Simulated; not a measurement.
# CaSb2: response properties, part 3 of 3

The task, for CaSb2: tighten the relaxation for response calculations, get the zone-centre modes, read the electric field gradients at the nuclei and compute the elastic constants.

DFT LDA, scalar-relativistic, plane waves, PAW.

## 5. Strained cells: the elastic tensor

input.yaml

```yaml
crystal:
  lattice:
    - [4.5264245139, 0.0, -0.0834475204]
    - [0.0, 4.2189099714, 0.0]
    - [-2.1119086423, 0.0, 8.2697834882]
  atoms:
    - { symbol: Ca, position: [0.3971675998, 0.25, 0.2943735642] }
    - { symbol: Ca, position: [0.6028324002, 0.75, 0.7056264358] }
    - { symbol: Sb, position: [0.7554601309, 0.25, 0.0110122244] }
    - { symbol: Sb, position: [0.2445398691, 0.75, 0.9889877756] }
    - { symbol: Sb, position: [0.062489734, 0.25, 0.6249320746] }
    - { symbol: Sb, position: [0.937510266, 0.75, 0.3750679254] }
basis:
  ecutwfc: 420
kpoints:
  mp_grid: { grid: [8, 8, 6] }
hamiltonian:
  xc: lda
scf:
  occupations: { method: fermi_dirac, width: 0.15 }
output:
  forces: true
  stress: true
  eigenvalues: true
elastic:
  mode: relaxed_ion
  amplitude: 0.005
  stencil: two_point
```

Started as:

```console
$ dft run input.yaml --threads 2 --pin off --max-ram 6144MiB --backend cpu --events-out ev --progress --plain --runs-dir out
```

Log:

```text
Warning: RAYON_NUM_THREADS=2 ignored (pool sized by the plan → 2); use --threads N
band count auto-derived: 52 (N_el = 80.0; filled up to band 40; 48 by the electrons, moments and atoms)
Engine: dft, x86_64-unknown-linux-gnu
Pseudopotentials: kind: paw
Pseudopotential: Ca, paw, valence charge 10, recommended cutoff 420 eV (normal), Ca.paw
Pseudopotential: Sb, paw, valence charge 15, recommended cutoff 420 eV (normal), Sb.paw
Functional definition: SPW92
  exchange = slater_x
  correlation = pw_c
Crystal: 6 atoms, lattice volume = 157.181 Å³
Basis set: ecut = 420 eV, 3063 PW (Γ)
Bands: 52, of which v1, the nominal top of the filled ones, is band 40 counted from 1 (39 counted from 0)
Symmetry: 4 space group operations
Space group: P21/m (ITA 11), of the structure as read, at distance tolerance 5.4e-5 Å
k-points: 130 of 384
Non-local potential: Ca, projectors of the file, l = 0: 3, l = 1: 2, l = 2: 2
Non-local potential: Sb, projectors of the file, l = 0: 2, l = 1: 2, l = 2: 2, l = 3: 2
PAW form: soft (Blöchl's): semilocal exchange-correlation on the pseudo side does not see the compensation charge
PAW frozen core: Ca, regenerated for the run's functional, and the local potential with it (the file was generated under x = pbe(κ = 0.804, μ = 0.2195149727645171), c = pbe(β = 0.06672455060314922))
PAW frozen core: Sb, regenerated for the run's functional, and the local potential with it (the file was generated under x = pbe(κ = 0.804, μ = 0.2195149727645171), c = pbe(β = 0.06672455060314922))
PAW one-centre angular grid: Ca, 110 points (default); XC on 64 Gauss nodes
PAW one-centre angular grid: Sb, 590 points (default); XC on 64 Gauss nodes
Initial density: superposition of atomic densities (neutral atoms: chi_scale 0, normalization atom), corrected by the library's trained network
Initial wavefunctions: pseudopotential atomic-orbital guess
Functional: x = slater, c = lda
SCF iter   1: F=—  HF=-28892.789987 eV  |F-HF|=—  |Δ(HF+E_count)|=         —  Δρ=6.91e-3  dr2=6.01e-2  ethr=1.77e-3  ⟨swp⟩=11.0  Hψ=34075  notcnv=0  defer=5
preconditioner: auto → Kerker (q_TF=auto, 2.438 Å⁻¹)  [metal: Δε(μ)=0.006 eV  Ē_g=7.866 eV  σ=0.150 eV  W_gap=0.01  n_scr=44 (ndim 8)  ℏωp=14.5 eV  f_vac=0.000  D(μ)=1.79/eV (n_scr^D=2)]
SCF iter   2: F=—  HF=-28892.781578 eV  |F-HF|=—  |Δ(HF+E_count)|=   8.41e-3  Δρ=3.45e-3  dr2=1.84e-2  ethr=7.51e-5  ⟨swp⟩=1.4  Hψ=7924  notcnv=0
SCF iter   3: F=—  HF=-28892.777793 eV  |F-HF|=—  |Δ(HF+E_count)|=   3.78e-3  Δρ=5.72e-4  dr2=1.78e-3  ethr=2.30e-5  ⟨swp⟩=2.4  Hψ=9914  notcnv=0
SCF iter   4: F=—  HF=-28892.777498 eV  |F-HF|=—  |Δ(HF+E_count)|=   2.95e-4  Δρ=1.46e-4  dr2=1.14e-4  ethr=2.22e-6  ⟨swp⟩=2.0  Hψ=7603  notcnv=0
SCF iter   5: F=—  HF=-28892.777474 eV  |F-HF|=—  |Δ(HF+E_count)|=   2.36e-5  Δρ=7.07e-5  dr2=2.04e-5  ethr=1.42e-7  ⟨swp⟩=2.2  Hψ=8194  notcnv=0
SCF iter   6: F=—  HF=-28892.777469 eV  |F-HF|=—  |Δ(HF+E_count)|=   5.12e-6  Δρ=2.16e-5  dr2=2.06e-6  ethr=2.55e-8  ⟨swp⟩=3.0  Hψ=12127  notcnv=0
SCF iter   7: F=—  HF=-28892.777469 eV  |F-HF|=—  |Δ(HF+E_count)|=   7.99e-8  Δρ=5.65e-6  dr2=1.81e-7  ethr=2.57e-9  ⟨swp⟩=3.0  Hψ=12176  notcnv=0
SCF iter   8: F=—  HF=-28892.777469 eV  |F-HF|=—  |Δ(HF+E_count)|=   3.93e-8  Δρ=1.93e-6  dr2=1.75e-8  ethr=2.27e-10  ⟨swp⟩=2.0  Hψ=8008  notcnv=0
SCF iter   9: F=—  HF=-28892.777469 eV  |F-HF|=—  |Δ(HF+E_count)|=   4.47e-9  Δρ=6.37e-7  dr2=1.02e-9  ethr=2.19e-11  ⟨swp⟩=2.1  Hψ=8827  notcnv=0
SCF iter  10: F=—  HF=-28892.777469 eV  |F-HF|=—  |Δ(HF+E_count)|=  4.00e-10  Δρ=1.63e-7  dr2=5.06e-11  ethr=1.27e-12  ⟨swp⟩=2.0  Hψ=11161  notcnv=0
SCF iter  11: F=—  HF=-28892.777469 eV  |F-HF|=—  |Δ(HF+E_count)|=  7.28e-12  Δρ=4.32e-8  dr2=3.54e-12  ethr=6.33e-14 (applied; sched 1.00e-12)  ⟨swp⟩=2.0  Hψ=10998  notcnv=0  defer=8
SCF iter  12: F=—  HF=-28892.777469 eV  |F-HF|=—  |Δ(HF+E_count)|=  7.28e-12  Δρ=9.92e-9  dr2=1.54e-13  ethr=4.43e-15 (applied; sched 1.00e-12)  ⟨swp⟩=2.1  Hψ=8483  notcnv=0  defer=8
SCF iter  13: F=-28892.777469 eV  HF=-28892.777469 eV  |F-HF|=0.00e0  |Δ(HF+E_count)|=  7.28e-12  Δρ=2.77e-9  dr2=1.77e-14  ethr=1.00e-12  ⟨swp⟩=4.6  Hψ=20904  notcnv=0
the search or the solves at the SCF's close seem to have found levels that the self-consistency loop had missed (the run counts 2). By its estimate they hold under 1e-12 electrons; where the run keeps them, the occupations were computed again with them
SCF 1 converged in 13 iterations: F = -28892.777469 eV  dr2 = 1.77e-14
relax step   1: F+E_penalty+E_count = -28892.77746910 eV  Δ(F+E_penalty+E_count) = +0.000e0 eV  max|allowed force component| = 5.483e-5 eV/Å  Δτ_max = 0.0000 Å  (13 SCF iters, accepted)
[... from here on, the SCF cycles and remarks between the steps are left out ...]
relax step   2: F+E_penalty+E_count = -28892.77746910 eV  Δ(F+E_penalty+E_count) = -2.714e-9 eV  max|allowed force component| = 1.637e-5 eV/Å  Δτ_max = 0.0000 Å  (9 SCF iters, accepted)
relax step   1: F+E_penalty+E_count = -28892.77629537 eV  Δ(F+E_penalty+E_count) = +0.000e0 eV  max|allowed force component| = 7.637e-3 eV/Å  Δτ_max = 0.0000 Å  (13 SCF iters, accepted)
relax step   2: F+E_penalty+E_count = -28892.77630706 eV  Δ(F+E_penalty+E_count) = -1.169e-5 eV  max|allowed force component| = 8.641e-3 eV/Å  Δτ_max = 0.0020 Å  (10 SCF iters, accepted)
relax step   3: F+E_penalty+E_count = -28892.77631650 eV  Δ(F+E_penalty+E_count) = -9.432e-6 eV  max|allowed force component| = 3.403e-4 eV/Å  Δτ_max = 0.0010 Å  (9 SCF iters, accepted)
relax step   4: F+E_penalty+E_count = -28892.77631655 eV  Δ(F+E_penalty+E_count) = -5.203e-8 eV  max|allowed force component| = 3.260e-5 eV/Å  Δτ_max = 0.0001 Å  (8 SCF iters, accepted)
relax step   1: F+E_penalty+E_count = -28892.77631283 eV  Δ(F+E_penalty+E_count) = +0.000e0 eV  max|allowed force component| = 7.603e-3 eV/Å  Δτ_max = 0.0000 Å  (13 SCF iters, accepted)
relax step   2: F+E_penalty+E_count = -28892.77633305 eV  Δ(F+E_penalty+E_count) = -2.022e-5 eV  max|allowed force component| = 3.551e-4 eV/Å  Δτ_max = 0.0016 Å  (9 SCF iters, accepted)
relax step   3: F+E_penalty+E_count = -28892.77633311 eV  Δ(F+E_penalty+E_count) = -6.266e-8 eV  max|allowed force component| = 7.161e-5 eV/Å  Δτ_max = 0.0001 Å  (8 SCF iters, accepted)
relax step   4: F+E_penalty+E_count = -28892.77633312 eV  Δ(F+E_penalty+E_count) = -4.900e-9 eV  max|allowed force component| = 3.242e-5 eV/Å  Δτ_max = 0.0000 Å  (7 SCF iters, accepted)
relax step   1: F+E_penalty+E_count = -28892.77630544 eV  Δ(F+E_penalty+E_count) = +0.000e0 eV  max|allowed force component| = 1.818e-2 eV/Å  Δτ_max = 0.0000 Å  (12 SCF iters, accepted)
relax step   2: F+E_penalty+E_count = -28892.77629549 eV  Δ(F+E_penalty+E_count) = +9.952e-6 eV  max|allowed force component| = 1.998e-2 eV/Å  Δτ_max = 0.0040 Å  (10 SCF iters, rejected (line search))
relax step   3: F+E_penalty+E_count = -28892.77634320 eV  Δ(F+E_penalty+E_count) = -3.776e-5 eV  max|allowed force component| = 6.374e-5 eV/Å  Δτ_max = 0.0019 Å  (10 SCF iters, accepted)
relax step   4: F+E_penalty+E_count = -28892.77634321 eV  Δ(F+E_penalty+E_count) = -2.157e-9 eV  max|allowed force component| = 2.917e-5 eV/Å  Δτ_max = 0.0000 Å  (7 SCF iters, accepted)
relax step   1: F+E_penalty+E_count = -28892.77634022 eV  Δ(F+E_penalty+E_count) = +0.000e0 eV  max|allowed force component| = 1.788e-2 eV/Å  Δτ_max = 0.0000 Å  (13 SCF iters, accepted)
relax step   2: F+E_penalty+E_count = -28892.77637839 eV  Δ(F+E_penalty+E_count) = -3.817e-5 eV  max|allowed force component| = 1.555e-3 eV/Å  Δτ_max = 0.0018 Å  (9 SCF iters, accepted)
relax step   3: F+E_penalty+E_count = -28892.77637877 eV  Δ(F+E_penalty+E_count) = -3.782e-7 eV  max|allowed force component| = 1.734e-4 eV/Å  Δτ_max = 0.0002 Å  (8 SCF iters, accepted)
relax step   4: F+E_penalty+E_count = -28892.77637878 eV  Δ(F+E_penalty+E_count) = -1.260e-8 eV  max|allowed force component| = 1.400e-4 eV/Å  Δτ_max = 0.0000 Å  (7 SCF iters, accepted)
relax step   5: F+E_penalty+E_count = -28892.77637881 eV  Δ(F+E_penalty+E_count) = -2.309e-8 eV  max|allowed force component| = 4.269e-5 eV/Å  Δτ_max = 0.0001 Å  (8 SCF iters, accepted)
relax step   1: F+E_penalty+E_count = -28892.77637626 eV  Δ(F+E_penalty+E_count) = +0.000e0 eV  max|allowed force component| = 3.527e-2 eV/Å  Δτ_max = 0.0000 Å  (12 SCF iters, accepted)
relax step   2: F+E_penalty+E_count = -28892.77654199 eV  Δ(F+E_penalty+E_count) = -1.657e-4 eV  max|allowed force component| = 2.721e-2 eV/Å  Δτ_max = 0.0077 Å  (12 SCF iters, accepted)
relax step   3: F+E_penalty+E_count = -28892.77663268 eV  Δ(F+E_penalty+E_count) = -9.069e-5 eV  max|allowed force component| = 2.382e-3 eV/Å  Δτ_max = 0.0030 Å  (10 SCF iters, accepted)
relax step   4: F+E_penalty+E_count = -28892.77663420 eV  Δ(F+E_penalty+E_count) = -1.519e-6 eV  max|allowed force component| = 2.789e-4 eV/Å  Δτ_max = 0.0006 Å  (9 SCF iters, accepted)
relax step   5: F+E_penalty+E_count = -28892.77663423 eV  Δ(F+E_penalty+E_count) = -3.639e-8 eV  max|allowed force component| = 2.671e-5 eV/Å  Δτ_max = 0.0001 Å  (8 SCF iters, accepted)
relax step   1: F+E_penalty+E_count = -28892.77640530 eV  Δ(F+E_penalty+E_count) = +0.000e0 eV  max|allowed force component| = 3.444e-2 eV/Å  Δτ_max = 0.0000 Å  (13 SCF iters, accepted)
relax step   2: F+E_penalty+E_count = -28892.77665538 eV  Δ(F+E_penalty+E_count) = -2.501e-4 eV  max|allowed force component| = 3.469e-3 eV/Å  Δτ_max = 0.0052 Å  (11 SCF iters, accepted)
relax step   3: F+E_penalty+E_count = -28892.77665888 eV  Δ(F+E_penalty+E_count) = -3.503e-6 eV  max|allowed force component| = 8.101e-4 eV/Å  Δτ_max = 0.0009 Å  (9 SCF iters, accepted)
relax step   4: F+E_penalty+E_count = -28892.77665918 eV  Δ(F+E_penalty+E_count) = -2.968e-7 eV  max|allowed force component| = 1.984e-4 eV/Å  Δτ_max = 0.0005 Å  (9 SCF iters, accepted)
relax step   5: F+E_penalty+E_count = -28892.77665919 eV  Δ(F+E_penalty+E_count) = -1.275e-8 eV  max|allowed force component| = 3.849e-5 eV/Å  Δτ_max = 0.0000 Å  (8 SCF iters, accepted)
relax step   1: F+E_penalty+E_count = -28892.77696381 eV  Δ(F+E_penalty+E_count) = +0.000e0 eV  max|allowed force component| = 1.775e-2 eV/Å  Δτ_max = 0.0000 Å  (11 SCF iters, accepted)
relax step   2: F+E_penalty+E_count = -28892.77702369 eV  Δ(F+E_penalty+E_count) = -5.988e-5 eV  max|allowed force component| = 6.342e-3 eV/Å  Δτ_max = 0.0044 Å  (10 SCF iters, accepted)
relax step   3: F+E_penalty+E_count = -28892.77703193 eV  Δ(F+E_penalty+E_count) = -8.241e-6 eV  max|allowed force component| = 1.570e-3 eV/Å  Δτ_max = 0.0009 Å  (8 SCF iters, accepted)
relax step   4: F+E_penalty+E_count = -28892.77703259 eV  Δ(F+E_penalty+E_count) = -6.634e-7 eV  max|allowed force component| = 4.290e-4 eV/Å  Δτ_max = 0.0003 Å  (7 SCF iters, accepted)
relax step   5: F+E_penalty+E_count = -28892.77703267 eV  Δ(F+E_penalty+E_count) = -7.707e-8 eV  max|allowed force component| = 1.264e-5 eV/Å  Δτ_max = 0.0001 Å  (7 SCF iters, accepted)
relax step   1: F+E_penalty+E_count = -28892.77696381 eV  Δ(F+E_penalty+E_count) = +0.000e0 eV  max|allowed force component| = 1.775e-2 eV/Å  Δτ_max = 0.0000 Å  (11 SCF iters, accepted)
relax step   2: F+E_penalty+E_count = -28892.77703246 eV  Δ(F+E_penalty+E_count) = -6.865e-5 eV  max|allowed force component| = 9.496e-4 eV/Å  Δτ_max = 0.0035 Å  (10 SCF iters, accepted)
relax step   3: F+E_penalty+E_count = -28892.77703259 eV  Δ(F+E_penalty+E_count) = -1.272e-7 eV  max|allowed force component| = 8.307e-4 eV/Å  Δτ_max = 0.0002 Å  (8 SCF iters, accepted)
relax step   4: F+E_penalty+E_count = -28892.77703267 eV  Δ(F+E_penalty+E_count) = -7.989e-8 eV  max|allowed force component| = 2.911e-5 eV/Å  Δτ_max = 0.0001 Å  (8 SCF iters, accepted)
relax step   1: F+E_penalty+E_count = -28892.77717583 eV  Δ(F+E_penalty+E_count) = +0.000e0 eV  max|allowed force component| = 1.098e-2 eV/Å  Δτ_max = 0.0000 Å  (12 SCF iters, accepted)
relax step   2: F+E_penalty+E_count = -28892.77723121 eV  Δ(F+E_penalty+E_count) = -5.537e-5 eV  max|allowed force component| = 4.105e-3 eV/Å  Δτ_max = 0.0041 Å  (10 SCF iters, accepted)
relax step   3: F+E_penalty+E_count = -28892.77723842 eV  Δ(F+E_penalty+E_count) = -7.213e-6 eV  max|allowed force component| = 1.389e-3 eV/Å  Δτ_max = 0.0009 Å  (9 SCF iters, accepted)
relax step   4: F+E_penalty+E_count = -28892.77724208 eV  Δ(F+E_penalty+E_count) = -3.657e-6 eV  max|allowed force component| = 2.011e-4 eV/Å  Δτ_max = 0.0014 Å  (9 SCF iters, accepted)
relax step   5: F+E_penalty+E_count = -28892.77724211 eV  Δ(F+E_penalty+E_count) = -3.591e-8 eV  max|allowed force component| = 3.962e-5 eV/Å  Δτ_max = 0.0001 Å  (8 SCF iters, accepted)
relax step   1: F+E_penalty+E_count = -28892.77718228 eV  Δ(F+E_penalty+E_count) = +0.000e0 eV  max|allowed force component| = 1.102e-2 eV/Å  Δτ_max = 0.0000 Å  (12 SCF iters, accepted)
relax step   2: F+E_penalty+E_count = -28892.77724558 eV  Δ(F+E_penalty+E_count) = -6.330e-5 eV  max|allowed force component| = 4.585e-3 eV/Å  Δτ_max = 0.0044 Å  (10 SCF iters, accepted)
relax step   3: F+E_penalty+E_count = -28892.77724192 eV  Δ(F+E_penalty+E_count) = +3.658e-6 eV  max|allowed force component| = 6.422e-3 eV/Å  Δτ_max = 0.0016 Å  (10 SCF iters, rejected (line search))
relax step   4: F+E_penalty+E_count = -28892.77724855 eV  Δ(F+E_penalty+E_count) = -2.973e-6 eV  max|allowed force component| = 1.274e-3 eV/Å  Δτ_max = 0.0008 Å  (10 SCF iters, accepted)
relax step   5: F+E_penalty+E_count = -28892.77724897 eV  Δ(F+E_penalty+E_count) = -4.204e-7 eV  max|allowed force component| = 7.116e-5 eV/Å  Δτ_max = 0.0003 Å  (9 SCF iters, accepted)
relax step   6: F+E_penalty+E_count = -28892.77724898 eV  Δ(F+E_penalty+E_count) = -2.168e-9 eV  max|allowed force component| = 7.286e-6 eV/Å  Δτ_max = 0.0000 Å  (7 SCF iters, accepted)
relax step   1: F+E_penalty+E_count = -28892.77701589 eV  Δ(F+E_penalty+E_count) = +0.000e0 eV  max|allowed force component| = 3.273e-4 eV/Å  Δτ_max = 0.0000 Å  (10 SCF iters, accepted)
relax step   2: F+E_penalty+E_count = -28892.77701593 eV  Δ(F+E_penalty+E_count) = -3.957e-8 eV  max|allowed force component| = 1.171e-4 eV/Å  Δτ_max = 0.0001 Å  (8 SCF iters, accepted)
SCF iter   1: F=—  HF=-28892.777016 eV  |F-HF|=—  |Δ(HF+E_count)|=         —  Δρ=7.85e-7  dr2=1.00e-9  ethr=1.24e-10  ⟨swp⟩=10.4  Hψ=50271  notcnv=0
preconditioner: auto → Kerker (q_TF=auto, 2.438 Å⁻¹)  [metal: Δε(μ)=0.008 eV  Ē_g=7.822 eV  σ=0.150 eV  W_gap=0.01  n_scr=44 (ndim 8)  ℏωp=14.5 eV  f_vac=0.000  D(μ)=1.78/eV (n_scr^D=2)]
SCF iter   2: F=—  HF=-28892.777016 eV  |F-HF|=—  |Δ(HF+E_count)|=  1.89e-10  Δρ=4.66e-7  dr2=4.12e-10  ethr=1.25e-12  ⟨swp⟩=2.0  Hψ=12917  notcnv=0
Step cancelled. What follows is not a result of the run: it is the report of the last solve that finished, which converged after 8 SCF iterations.
Free energy (F): -28892.777016 eV
Harris-Foulkes:  -28892.777016 eV  (|F-HF|=3.64e-12)
Internal energy: -28892.639369 eV  (E = F + TS)
E sigma→0 (E₀):  -28892.708193 eV
Entropy (-TS):   -0.137647 eV (-22.941 meV/atom)
Fermi energy:    10.547528 eV
--- Per-component energies (eV) ---
  E_band       = -847.415166
  E_kinetic    = 1397.346166
  E_local      = -7421.095295  (includes V_loc(G=0)·N_el)
  E_nonlocal   = 1600.691437
  E_hartree    = 3213.628090
  E_xc         = -826.895621
  E_vxc        = -735.869980  (∫ρ·V_xc dr)
  E_paw        = -19340.419097  (= ΣΔE_a)
  E_vpaw       = -2115.743652  (= ΣTr[D̂ρ^β])
  E_aug_tail   = -0.000019  (compensation charges beyond the density's cutoff)
  E_ewald      = -7518.696656
  E_core_change = 2.801626  (= ΣΔE_core)
  E_smearing   = -0.137647  (= −TS)
  E_closure    = -0.000000  (closes the sum)
  Σ components = -28892.777016   (vs F -28892.777016, Δ=0.00e0)
--- Forces (eV/Å), atoms counted from 1 ---
  atom   1  Ca    -0.00002295    -0.00002463    -0.00002715
  atom   2  Ca     0.00002295     0.00002463     0.00002715
  atom   3  Sb    -0.00000650     0.00007215     0.00000604
  atom   4  Sb     0.00000650    -0.00007215    -0.00000604
  atom   5  Sb    -0.00003265    -0.00011711     0.00007316
  atom   6  Sb     0.00003265     0.00011711    -0.00007316
  max |Σ_I F_I| component: 0.00e0 eV/Å
End of that report.
Error: SIGTERM received: cancelled by the caller after 2 completed SCF iterations
```

Wall time 58 min (2 threads of Intel Xeon at 2.50GHz (Skylake/Cascade Lake), shared host).

Time ran out before the run ended; nothing from it is used below.

## 6. Summary of results

What follows sums up all 3 parts.

| quantity | value |
| --- | --- |
| optical modes at Γ | 43 to 199 cm⁻¹ |
| largest V_zz, in size | 36.15 ×10²¹ V/m² at Sb |

**Reading.** 1 run did not end normally (timeout), so the aim is met only in part. All optical modes at Γ are real, so no distortion that keeps the cell lowers the energy to second order; that says nothing of other wave vectors. The largest field gradient is at Sb5 (-36.15 ×10²¹ V/m²); where the nucleus has a quadrupole moment, the product sets the coupling seen in NMR or NQR. η reaches 0.97, at a site without such an axis as would force it to zero. Spin-orbit coupling is left out, which matters for gradients at heavy nuclei. The runs treat Sb without spin-orbit coupling. In a metal such response values depend on mesh and smearing, which were not converged here.
